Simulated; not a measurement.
# SiO2 (P3_121): relaxation of cell and ions

What cell does SiO2 (P3_121) relax to? The task is a relaxation of cell and ions, for SiO2 (P3_121).

All numbers are computed with an electronic-structure code, driven from Python. Level of theory: DFT PBEsol, plane waves, PAW.

**1. The system**

It takes space group P3_121 (No. 152, trigonal). The conventional cell has a = 4.916 Å, b = 4.916 Å, c = 5.409 Å, α = 90.00°, β = 90.00°, γ = 120.00°. Si (site symmetry 2) has 4 O at 1.61 Å as nearest neighbours. Around O (site symmetry 1) lie 2 Si at 1.61 Å.

Input file POSCAR:

```text
SiO2
1.0
   4.91580000    0.00000000    0.00000000
  -2.45790000    4.25720768    0.00000000
   0.00000000    0.00000000    5.40910000
Si O
3 6
Direct
   0.53030000    0.00000000    0.33333333
   0.00000000    0.53030000    0.66666667
   0.46970000    0.46970000    0.00000000
   0.14620000    0.41420000    0.88100000
   0.58580000    0.73200000    0.21433333
   0.26800000    0.85380000    0.54766667
   0.41420000    0.14620000    0.11900000
   0.73200000    0.58580000    0.78566667
   0.85380000    0.26800000    0.45233333
```

**2. Script**

Contents of vcrelax_sio2.py:

```python
"""Cell relaxation of SiO2."""

import dft
from ase.io import read
import matplotlib.pyplot as plt
import numpy as np

def edges_and_angles(cell):
    cell = np.asarray(cell)
    a, b, c = np.linalg.norm(cell, axis=1)
    cosines = cell[1] @ cell[2] / (b * c), cell[0] @ cell[2] / (a * c), cell[0] @ cell[1] / (a * b)
    return (a, b, c, *np.degrees(np.arccos(cosines)))

atoms = read("POSCAR", format="vasp")
cell = dft.Crystal.from_ase(atoms)

# only the volume may change
job = (
    cell.calculation()
    .pseudopotentials("paw")
    .kpoints(6, 6, 4)  # the mesh must be finer for metals
    .basis(420)  # cutoff of the orbital basis
    .occupations("Fixed")  # no smearing
    .functional(dft.Functional.PBESOL)
    .relax(force_tolerance=0.02, max_steps=40, fix_cell=["shape"], stress_tolerance=0.1)  # relax until the tolerances are met
)
steps = []


def collect(event):
    if event["event"] == "relax_step":
        steps.append(event["data"])


done = job.session().plan().execute(on_event=collect)
data = done.report
for s in steps:
    flag = "" if s["accepted"] else "  (rejected)"
    print("step %2d  E = %.5f eV  largest force component = %.4f eV/A%s" % (s["step"], s["lagrangian_ev"], s["allowed_force_max_ev_ang"], flag))

first, last = steps[0], steps[-1]
symbols = [site.symbol for site in done.lattice.sites]
print(f"energy gained {first['lagrangian_ev'] - last['lagrangian_ev']:.4f} eV in {len(steps) - 1} steps")
for label, vectors in (("before", first["cell_ang"]), ("after", done.lattice.cell_ang)):
    print(label, "a b c (A) {:.4f} {:.4f} {:.4f}  angles {:.2f} {:.2f} {:.2f}".format(*edges_and_angles(vectors)), f" V = {abs(np.linalg.det(vectors)):.3f} A^3")
print("final stress xx yy zz (GPa, compression positive):", np.round(np.diag(data["stress_gpa"]), 3) + 0.0)

print("relaxed fractional positions")
for site in done.lattice.sites:
    print(f"  {site.symbol:2s}", " ".join(f"{v % 1:8.5f}" for v in np.round(site.position_frac, 5)))

fig, (top, bottom) = plt.subplots(2, 1, sharex=True, figsize=(4.5, 4))
top.plot([s["lagrangian_ev"] - last["lagrangian_ev"] for s in steps], "o-")
top.set_ylabel("E - E(final) (eV)")
bottom.semilogy([max(s["allowed_force_max_ev_ang"], 1e-6) for s in steps], "s-")
bottom.set(xlabel="step", ylabel="largest force (eV/A)")
fig.tight_layout()
fig.savefig("relax.png", dpi=100)

change = np.array(last["positions_ang"]) @ np.linalg.inv(last["cell_ang"]) - np.array(first["positions_ang"]) @ np.linalg.inv(first["cell_ang"])
moved = np.linalg.norm(change @ np.array(last["cell_ang"]), axis=1)
print("displacement within the cell, strain taken out (A):", " ".join(f"{s}:{d:.3f}" for s, d in zip(symbols, moved)))

print(f"free energy      {data['free_energy_ev']:.5f} eV")
print(f"per atom         {data['free_energy_ev'] / len(done.lattice.sites):.5f} eV")
print(f"SCF iterations   {data['n_iterations']}  (converged: {data['converged']})")
```

**3. What the engine is handed**

The engine receives this input:

```yaml
crystal:
  lattice:
    - [4.9158, 0.0, 0.0]
    - [-2.4579, 4.25720768, 0.0]
    - [0.0, 0.0, 5.4091]
  atoms:
    - { symbol: Si, position: [0.5303, 0.0, 0.33333333] }
    - { symbol: Si, position: [9.466704529433185e-18, 0.5303, 0.66666667] }
    - { symbol: Si, position: [0.4697, 0.4697, 0.0] }
    - { symbol: O, position: [0.1462, 0.4142, 0.881] }
    - { symbol: O, position: [0.5858, 0.732, 0.21433333] }
    - { symbol: O, position: [0.268, 0.8538, 0.54766667] }
    - { symbol: O, position: [0.4142, 0.1462, 0.119] }
    - { symbol: O, position: [0.7319999999999999, 0.5858, 0.78566667] }
    - { symbol: O, position: [0.8538000000000001, 0.268, 0.45233333] }
basis:
  ecutwfc: 420.0
kpoints:
  mp_grid:
    grid: [6, 6, 4]
hamiltonian:
  xc: pbesol
  pseudopotentials:
    kind: paw
scf:
  occupations:
    method: fixed
relax:
  f_tol: 0.02
  max_steps: 40
  cell:
    stress_tol: 0.1
    fix: [shape]
```

**4. The run**

Command:

```
$ python vcrelax_sio2.py
```

Output:

```text
step  1  E = -5239.80889 eV  largest force component = 0.2522 eV/A
step  2  E = -5239.82639 eV  largest force component = 0.1558 eV/A
step  3  E = -5239.83048 eV  largest force component = 0.0482 eV/A
step  4  E = -5239.83386 eV  largest force component = 0.0082 eV/A
step  5  E = -5239.84150 eV  largest force component = 0.0080 eV/A
energy gained 0.0326 eV in 4 steps
before a b c (A) 4.9158 4.9158 5.4091  angles 90.00 90.00 120.00  V = 113.199 A^3
after a b c (A) 4.9408 4.9408 5.4366  angles 90.00 90.00 120.00  V = 114.934 A^3
final stress xx yy zz (GPa, compression positive): [0.104 0.104 0.086]
relaxed fractional positions
  Si  0.53040  0.00000  0.33333
  Si  0.00000  0.53040  0.66667
  Si  0.46960  0.46960  0.00000
  O   0.14405  0.41242  0.88219
  O   0.58758  0.73163  0.21552
  O   0.26837  0.85595  0.54886
  O   0.41242  0.14405  0.11781
  O   0.73163  0.58758  0.78448
  O   0.85595  0.26837  0.45114
displacement within the cell, strain taken out (A): Si:0.000 Si:0.000 Si:0.000 O:0.012 O:0.012 O:0.012 O:0.012 O:0.012 O:0.012
free energy      -5239.84150 eV
per atom         -582.20461 eV
SCF iterations   5  (converged: True)
```

Wall time 32 s (1 thread of Arm Neoverse V2, shared host); peak memory 0.5 GiB.

A comment line of the script is reworded here; the code is as run.

**5. Size and end state of the run**

From the engine's report, whether the script printed it or not:

```tsv
item	value
SCF cycles in all	26
k-points solved	24
plane waves	2209
bands	33
valence electrons	48
free energy (eV)	-5239.84150
Fermi level (eV)	2.312
lowest empty less highest filled level on the mesh, by band count (eV)	5.730
pressure (GPa; positive when compressed)	0.10
```

**6. Path of the relaxation**

Relaxation path:

| step | E - E(step 1) (eV/cell) | largest force component (eV/Å) | pressure (GPa) | volume (Å³) |
| --- | --- | --- | --- | --- |
| 1 | 0.0000 | 0.2522 | 4.19 | 113.20 |
| 2 | -0.0175 | 0.1558 | 2.15 | 114.34 |
| 3 | -0.0216 | 0.0482 | 0.04 | 115.54 |
| 4 | -0.0250 | 0.0082 | -0.02 | 114.93 |
| 5 | -0.0326 | 0.0080 | 0.10 | 114.93 |

Step 1 is the start. Step 5 repeats the geometry before it on a plane-wave basis chosen anew for that cell, so its energy need not be comparable with the rows above.

|  | before | after | change |
| --- | --- | --- | --- |
| a (Å) | 4.916 | 4.941 | +0.5 % |
| b (Å) | 4.916 | 4.941 | +0.5 % |
| c (Å) | 5.409 | 5.437 | +0.5 % |
| volume (Å³/atom) | 12.58 | 12.77 | +1.5 % |
| shortest distance (Å) | 1.607 | 1.620 | +0.8 % |
| space group (0.01 Å) | P3_121 | P3_121 | same |

Forces and stress were held to the start's 6 operations: a distortion of lower symmetry was not tested.

**7. What came out**

| quantity | value |
| --- | --- |
| free energy | -5239.8415 eV (-582.2046 eV/atom) |
| moves of the relaxation | 3 |
| energy gained (ahead of the last change of basis) | 2.8 meV/atom |
| last largest force component | 0.0080 eV/Å |
| relaxed conventional cell | a = 4.941 Å, b = 4.941 Å, c = 5.437 Å, α = 90.00°, β = 90.00°, γ = 120.00° |
| space group at the end | P3_121 |

What this shows: The volume grew by 1.5 % over 3 moves, and the space group stayed P3_121. Caveats:
- Energies along a relaxation are free energies. Rows at an unchanged volume are solved on a plane-wave basis chosen afresh for that cell, so the energy jumps there and such rows are no steps of the walk.
